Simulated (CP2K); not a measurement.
## Si2Ru under changes of volume

One of the cells (15.292 Å³/atom); the others are scaled copies at fixed shape and fractional positions:

```
Ru Si
1.0
     4.01820    0.00000    0.00000
     2.00910    3.47986    0.00000
     2.00910    1.15995    3.28084
Ru Si
1 2
Direct
  0.00000 0.00000 0.00000
  0.75000 0.75000 0.75000
  0.25000 0.25000 0.25000
```

The cell comes from a database or a generator and needn't be the stable form of this composition.

* Program: CP2K 2026.2
* Functional: PBEsol
* Potentials or basis: POTENTIAL_UZH Ru GTH-PBE-q16, Si GTH-PBE-q4; TZVP-MOLOPT-PBE-GTH basis
* Density cutoff: 6123 eV
* k mesh: 8 × 8 × 8
* Occupations: fermi-dirac, width 0.0259 eV
* Spin: no spin polarisation

| volume (Å³/atom) | energy over the lowest point (meV/atom) | pressure (GPa) |
| --- | --- | --- |
| 14.374 | ? | ? |
| 14.680 | 5.54 | 5.0 |
| 14.986 | 0.00 | 0.9 |
| 15.292 | 1.83 | -2.7 |
| 15.598 | 10.18 | -5.7 |
| 15.903 | 23.52 | -8.2 |
| 16.209 | 41.66 | -10.7 |

Task: What does the run at 14.374 Å³/atom give?

Result: Energy over the lowest point 19.37 meV/atom; pressure 9.5 GPa.

Worked out: A Birch-Murnaghan fit of order 3 (a polynomial in V^(-2/3)) to the other rows has its minimum at 15.05 Å³/atom with B0 = V·E''(V) = 184 GPa and B' = 6.9. It gives 19.80 meV/atom at 14.374 Å³/atom, against the run's 19.37, and -dE/dV = 10.0 GPa, against 9.5.

Energies are extrapolated to zero smearing.

Caveats: the potentials were made for another functional, which shifts forces and pressure; the basis of atomic orbitals isn't converged, which shifts pressures, moduli and gaps.

Time and hardware: 7 timed runs behind this (PBEsol single point; inputs of 3 atoms) took 31 to 40 s of wall time each (median 36 s), on one thread of AMD EPYC 9R45 (Zen 5). Launch command: `OMP_NUM_THREADS=1 cp2k.psmp -i si2ru_eos.inp -o si2ru_eos.out`. The hosts were shared, so the times are rough.
